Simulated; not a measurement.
# InAg (Pm-3m): a series of runs

One crystal, InAg, is run at these levels: LDA; tasks: single point, equation of state.

Everything below comes from runs of the program. Logs are shortened: lines on timing, memory, paths and dates and some standing lists are left out, and cuts for length are marked.

## Step 1: The structure

It takes space group Pm-3m (No. 221, cubic). Conventional cell: a = 3.465 Å, b = 3.465 Å, c = 3.465 Å, α = 90.00°, β = 90.00°, γ = 90.00°. In (site symmetry m-3m) has 8 Ag at 3.00 Å as nearest neighbours. Ag (site symmetry m-3m) is surrounded by 8 In at 3.00 Å.

The cell comes from a database or a generator and needn't be the stable form of this composition.

## Step 2: Single point, LDA, 19.55 Å³/atom (volume scaled by 0.94)

Input file input.yaml:

```yaml
crystal:
  lattice:
    - [3.394058841, 0.0, 0.0]
    - [0.0, 3.394058841, 0.0]
    - [0.0, 0.0, 3.394058841]
  atoms:
    - { symbol: In, position: [0.5, 0.5, 0.5] }
    - { symbol: Ag, position: [0.0, 0.0, 0.0] }
hamiltonian:
  xc: lda
  pseudopotentials: { kind: paw }
kpoints:
  mp_grid: { grid: [8, 8, 8] }
scf:
  occupations: { method: methfessel_paxton, width: 0.1 }
output:
  forces: true
  stress: true
  eigenvalues: true
```

Potentials or basis: built-in PAW.

Run with:

```bash
$ dft run input.yaml --threads 2 --pin off --max-ram 5632MiB --backend cpu --events-out ev --progress --plain --runs-dir out
```

The log of the run:

```text
Warning: RAYON_NUM_THREADS=2 ignored (pool sized by the plan → 2); use --threads N
Engine: dft, aarch64-unknown-linux-gnu
Pseudopotentials: kind: paw
Pseudopotential: In, paw, valence charge 13, recommended cutoff 420 eV (normal), In.paw
Pseudopotential: Ag, paw, valence charge 19, recommended cutoff 420 eV (normal), Ag.paw
Functional definition: SPW92
  exchange = slater_x
  correlation = pw_c
Crystal: 2 atoms, lattice volume = 39.098 Å³
Basis set: ecut = 420 eV, 751 PW (Γ)
Bands: 20, of which v1, the nominal top of the filled ones, is band 16 counted from 1 (15 counted from 0)
Symmetry: 48 space group operations
Space group: Pm-3m (ITA 221), of the structure as read, at distance tolerance 3.4e-5 Å
k-points: 35 of 512
Non-local potential: In, projectors of the file, l = 0: 2, l = 1: 2, l = 2: 2, l = 3: 2
Non-local potential: Ag, projectors of the file, l = 0: 3, l = 1: 2, l = 2: 2, l = 3: 1
PAW form: soft (Blöchl's): semilocal exchange-correlation on the pseudo side does not see the compensation charge
PAW frozen core: In, regenerated for the run's functional, and the local potential with it (the file was generated under x = pbe(κ = 0.804, μ = 0.2195149727645171), c = pbe(β = 0.06672455060314922))
PAW frozen core: Ag, regenerated for the run's functional, and the local potential with it (the file was generated under x = pbe(κ = 0.804, μ = 0.2195149727645171), c = pbe(β = 0.06672455060314922))
PAW one-centre angular grid: In, 590 points (default); XC on 64 Gauss nodes
PAW one-centre angular grid: Ag, 590 points (default); XC on 64 Gauss nodes
Initial density: superposition of atomic densities (neutral atoms: chi_scale 0, normalization atom), corrected by the library's trained network
Initial wavefunctions: pseudopotential atomic-orbital guess
Functional: x = slater, c = lda
SCF iter   1: F=—  HF=-12915.236566 eV  |F-HF|=—  |Δ(HF+E_count)|=         —  Δρ=1.06e-2  dr2=2.84e-2  ethr=1.77e-3  ⟨swp⟩=5.9  Hψ=2983  notcnv=0
preconditioner: auto → Resta (q_TF=auto, 2.639 Å⁻¹)  ε∞=5.3  [insulator: Δε(μ)=0.200 eV  Ē_g=13.998 eV  σ=0.100 eV  W_gap=1.00  n_scr=18 (ndim 8)  ℏωp=29.1 eV  f_vac=0.000  D(μ)=0.37/eV (n_scr^D=0)  ε∞_Penn≈5.3]
SCF iter   2: F=—  HF=-12915.228745 eV  |F-HF|=—  |Δ(HF+E_count)|=   7.82e-3  S|Δr|=    0.00e0  Δρ=3.64e-3  dr2=1.98e-3  ethr=8.89e-5  ⟨swp⟩=2.7  Hψ=1457  notcnv=0  defer=2
SCF iter   3: F=—  HF=-12915.228348 eV  |F-HF|=—  |Δ(HF+E_count)|=   3.97e-4  S|Δr|=    0.00e0  Δρ=1.49e-3  dr2=3.30e-4  ethr=6.19e-6  ⟨swp⟩=2.0  Hψ=866  notcnv=0  defer=2
SCF iter   4: F=—  HF=-12915.228311 eV  |F-HF|=—  |Δ(HF+E_count)|=   3.71e-5  S|Δr|=    0.00e0  Δρ=3.19e-4  dr2=2.66e-5  ethr=1.03e-6  ⟨swp⟩=1.0  Hψ=694  notcnv=0  defer=2
SCF iter   5: F=—  HF=-12915.228297 eV  |F-HF|=—  |Δ(HF+E_count)|=   1.36e-5  S|Δr|=    0.00e0  Δρ=5.96e-5  dr2=1.11e-6  ethr=8.31e-8  ⟨swp⟩=1.2  Hψ=701  notcnv=0  defer=2
SCF iter   6: F=-12915.228297 eV  HF=-12915.228297 eV  |F-HF|=3.20e-8  |Δ(HF+E_count)|=   9.00e-8  S|Δr|=    0.00e0  Δρ=1.12e-5  dr2=4.25e-8  ethr=3.13e-10  ⟨swp⟩=6.2  Hψ=3178  notcnv=0
SCF 1 converged in 6 iterations: F = -12915.228297 eV  dr2 = 4.25e-8
SCF converged after 6 iterations
Stability not checked: this state was not tested for a lower state beside it, because cold or Methfessel-Paxton smearing, or corrected tetrahedra, fill the levels in a way that the test cannot read (fill_not_monotonic; see scf.lower_state_search)
Free energy (F): -12915.228297 eV
Harris-Foulkes:  -12915.228297 eV  (|F-HF|=3.20e-8)
Internal energy: -12915.228721 eV  (E = F + TS)
E sigma→0 (E₀):  -12915.228403 eV
Entropy (-TS):   0.000424 eV (0.212 meV/atom)
Fermi energy:    14.738144 eV
--- Per-component energies (eV) ---
  E_band       = -264.911203
  E_kinetic    = 771.940032
  E_local      = -3420.868466  (includes V_loc(G=0)·N_el)
  E_nonlocal   = 455.936167
  E_hartree    = 1489.973834
  E_xc         = -398.291967
  E_vxc        = -337.041261  (∫ρ·V_xc dr)
  E_paw        = -7784.615898  (= ΣΔE_a)
  E_vpaw       = -714.840286  (= ΣTr[D̂ρ^β])
  E_aug_tail   = 0.000286  (compensation charges beyond the density's cutoff)
  E_ewald      = -4030.312054
  E_core_change = 1.009344  (= ΣΔE_core)
  E_smearing   = 0.000424  (= −TS)
  E_closure    = -0.000000  (closes the sum)
  Σ components = -12915.228297   (vs F -12915.228297, Δ=0.00e0)
--- Forces (eV/Å), atoms counted from 1 ---
  atom   1  In     0.00000000    -0.00000000    -0.00000000
  atom   2  Ag    -0.00000000    -0.00000000     0.00000000
  max |Σ_I F_I| component: 2.30e-29 eV/Å
--- Stress (GPa, compression-positive) ---
       -1.439119      -0.000000       0.000000
       -0.000000      -1.439119       0.000000
        0.000000       0.000000      -1.439119
  P = ⅓ Tr σ = -1.4391 GPa (-14.391 kbar)
--- Band table (eV; the first three rows and the last of 35) ---
  k-point 0: bands = ["-77.7750", "-41.3161", "-41.3161", "-41.3161", "-0.1335", "-0.1335", "0.1686", "0.1686", "0.1686", "4.7313", "9.0951", "9.0951", "10.0135", "10.0135", "10.0135", "17.9120", "17.9120", "17.9120", "21.3252", "23.5061"]
  k-point 1: bands = ["-77.7750", "-41.3178", "-41.3160", "-41.3160", "-0.1274", "-0.0938", "0.1562", "0.1562", "0.1723", "4.9570", "9.0965", "9.1452", "9.9218", "9.9218", "10.0072", "16.2528", "18.2865", "18.2865", "21.9978", "23.5394"]
  k-point 2: bands = ["-77.7748", "-41.3220", "-41.3157", "-41.3157", "-0.1125", "0.0016", "0.1265", "0.1265", "0.1812", "5.6275", "9.0996", "9.2240", "9.7168", "9.7168", "9.9918", "13.8037", "19.3315", "19.3315", "22.4271", "23.6370"]
  k-point 34: bands = ["-77.7737", "-41.3259", "-41.3259", "-41.3259", "-0.0449", "-0.0449", "-0.0449", "0.3382", "0.3382", "8.5814", "8.5814", "8.5814", "10.4053", "10.4053", "13.5993", "17.1935", "17.1935", "17.1935", "17.3504", "17.3504"]
```

Run time: 0.85 s. Hardware: 2 threads of Arm Neoverse V2, shared host; peak memory 0.3 GiB.

Results:

```
Free energy            : -12915.2283 eV
Pressure               : -1.4 GPa
Band gap on the k mesh : none (metal or under the smearing width)
```

Caveat: the PAW data sets come from PBE, with cores solved anew for the run's functional, which leaves a small shift of forces and pressure.

## Step 3: Single point, LDA, 19.97 Å³/atom (volume scaled by 0.96)

Changes to input.yaml since step 2:

```diff
@@ -2,5 +2,5 @@
   lattice:
-    - [3.394058841, 0.0, 0.0]
-    - [0.0, 3.394058841, 0.0]
-    - [0.0, 0.0, 3.394058841]
+    - [3.4179614513, 0.0, 0.0]
+    - [0.0, 3.4179614513, 0.0]
+    - [0.0, 0.0, 3.4179614513]
   atoms:
@@ -19 +19,5 @@
   eigenvalues: true
+  write_density: true
+  write_potential: true
+  elf: true
+  volumetric_format: npy
```

Potentials or basis: built-in PAW.

Run with:

```bash
$ dft run input.yaml --threads 2 --pin off --max-ram 5632MiB --backend cpu --events-out ev --progress --plain --runs-dir out
```

Run time: 1.1 s. Hardware: 2 threads of Arm Neoverse V2, shared host; peak memory 0.31 GiB.

The run converged. Its results:

```
Free energy            : -12915.2168 eV
Pressure               : -3.0 GPa
Band gap on the k mesh : none (metal or under the smearing width)
```

Caveat: the PAW data sets come from PBE, with cores solved anew for the run's functional, which leaves a small shift of forces and pressure.

## Step 4: Single point, LDA, 20.38 Å³/atom (volume scaled by 0.98)

Input file input.yaml:

```yaml
crystal:
  lattice:
    - [3.4415343442, 0.0, 0.0]
    - [0.0, 3.4415343442, 0.0]
    - [0.0, 0.0, 3.4415343442]
  atoms:
    - { symbol: In, position: [0.5, 0.5, 0.5] }
    - { symbol: Ag, position: [0.0, 0.0, 0.0] }
hamiltonian:
  xc: lda
  pseudopotentials: { kind: paw }
kpoints:
  mp_grid: { grid: [8, 8, 8] }
scf:
  occupations: { method: methfessel_paxton, width: 0.1 }
output:
  forces: true
  stress: true
  eigenvalues: true
```

Run with:

```bash
$ dft run input.yaml --threads 2 --pin off --max-ram 5632MiB --backend cpu --events-out ev --progress --plain --runs-dir out
```

It took 0.86 s on 2 threads of Arm Neoverse V2, shared host; peak memory 0.31 GiB.

The run converged. Its results:

| Item | Value |
| --- | --- |
| Free energy | -12915.1978 eV |
| Pressure | -4.3 GPa |
| Band gap on the k mesh | none (metal or under the smearing width) |

Caveat: the PAW data sets come from PBE, with cores solved anew for the run's functional, which leaves a small shift of forces and pressure.

## Step 5: Single point, LDA, 20.80 Å³/atom

Changes to input.yaml since step 4:

```diff
@@ -2,5 +2,5 @@
   lattice:
-    - [3.4415343442, 0.0, 0.0]
-    - [0.0, 3.4415343442, 0.0]
-    - [0.0, 0.0, 3.4415343442]
+    - [3.46478866, 0.0, 0.0]
+    - [0.0, 3.46478866, 0.0]
+    - [0.0, 0.0, 3.46478866]
   atoms:
```

Run with:

```bash
$ dft run input.yaml --threads 2 --pin off --max-ram 5632MiB --backend cpu --events-out ev --progress --plain --runs-dir out
```

It took 0.89 s on 2 threads of Arm Neoverse V2, shared host; peak memory 0.31 GiB.

It converged, with:

| Quantity | Value |
| --- | --- |
| Free energy | -12915.1724 eV |
| Pressure | -5.4 GPa |
| Band gap on the k mesh | none (metal or under the smearing width) |

Caveat: the PAW data sets come from PBE, with cores solved anew for the run's functional, which leaves a small shift of forces and pressure.

## Step 6: Single point, LDA, 21.21 Å³/atom (volume scaled by 1.02)

Changes to input.yaml since step 5:

```diff
@@ -2,5 +2,5 @@
   lattice:
-    - [3.46478866, 0.0, 0.0]
-    - [0.0, 3.46478866, 0.0]
-    - [0.0, 0.0, 3.46478866]
+    - [3.487734949, 0.0, 0.0]
+    - [0.0, 3.487734949, 0.0]
+    - [0.0, 0.0, 3.487734949]
   atoms:
```

Potentials or basis: built-in PAW.

Run with:

```bash
$ dft run input.yaml --threads 2 --pin off --max-ram 5632MiB --backend cpu --events-out ev --progress --plain --runs-dir out
```

It took 0.89 s on 2 threads of Arm Neoverse V2, shared host; peak memory 0.31 GiB.

It converged, with:

| Item | Value |
| --- | --- |
| Free energy | -12915.1418 eV |
| Pressure | -6.3 GPa |
| Band gap on the k mesh | none (metal or under the smearing width) |

Caveat: the PAW data sets come from PBE, with cores solved anew for the run's functional, which leaves a small shift of forces and pressure.

## Step 7: Single point, LDA, 21.63 Å³/atom (volume scaled by 1.04)

Changes to input.yaml since step 6:

```diff
@@ -2,5 +2,5 @@
   lattice:
-    - [3.487734949, 0.0, 0.0]
-    - [0.0, 3.487734949, 0.0]
-    - [0.0, 0.0, 3.487734949]
+    - [3.5103832131, 0.0, 0.0]
+    - [0.0, 3.5103832131, 0.0]
+    - [0.0, 0.0, 3.5103832131]
   atoms:
@@ -19 +19,5 @@
   eigenvalues: true
+  write_density: true
+  write_potential: true
+  elf: true
+  volumetric_format: npy
```

Run with:

```bash
$ dft run input.yaml --threads 2 --pin off --max-ram 5632MiB --backend cpu --events-out ev --progress --plain --runs-dir out
```

Wall time 1.2 s (2 threads of Arm Neoverse V2, shared host); peak memory 0.31 GiB.

It converged, with:

```yaml
Free_energy: -12915.1068 eV
Pressure: -7.1 GPa
Band_gap_on_the_k_mesh: none (metal or under the smearing width)
```

Caveat: the PAW data sets come from PBE, with cores solved anew for the run's functional, which leaves a small shift of forces and pressure.

## Step 8: Single point, LDA, 22.04 Å³/atom (volume scaled by 1.06)

Input file input.yaml:

```yaml
crystal:
  lattice:
    - [3.5327429447, 0.0, 0.0]
    - [0.0, 3.5327429447, 0.0]
    - [0.0, 0.0, 3.5327429447]
  atoms:
    - { symbol: In, position: [0.5, 0.5, 0.5] }
    - { symbol: Ag, position: [0.0, 0.0, 0.0] }
hamiltonian:
  xc: lda
  pseudopotentials: { kind: paw }
kpoints:
  mp_grid: { grid: [8, 8, 8] }
scf:
  occupations: { method: methfessel_paxton, width: 0.1 }
output:
  forces: true
  stress: true
  eigenvalues: true
```

Run with:

```bash
$ dft run input.yaml --threads 2 --pin off --max-ram 5632MiB --backend cpu --events-out ev --progress --plain --runs-dir out
```

Run time: 0.88 s. Hardware: 2 threads of Arm Neoverse V2, shared host; peak memory 0.31 GiB.

The run converged. Its results:

| Quantity | Value |
| --- | --- |
| Free energy | -12915.0679 eV |
| Pressure | -7.8 GPa |
| Band gap on the k mesh | none (metal or under the smearing width) |

Caveat: the PAW data sets come from PBE, with cores solved anew for the run's functional, which leaves a small shift of forces and pressure.

## Step 9: Equation of state, LDA

Potentials or basis: built-in PAW.

This step only gathers the single runs of the series.

What came out:

* Equilibrium volume: 19.22 Å³/atom (rough: see the caveat)
* Bulk modulus: 88 GPa (rough)

Energy against volume, from the lowest point:
```tsv
volume (Å³/atom)	energy (meV/atom)
19.549	0.00
19.965	5.75
20.381	15.27
20.797	27.95
21.213	43.25
21.629	60.75
22.045	80.19
```

Caveat: the minimum lies near or beyond the end of the volumes run.
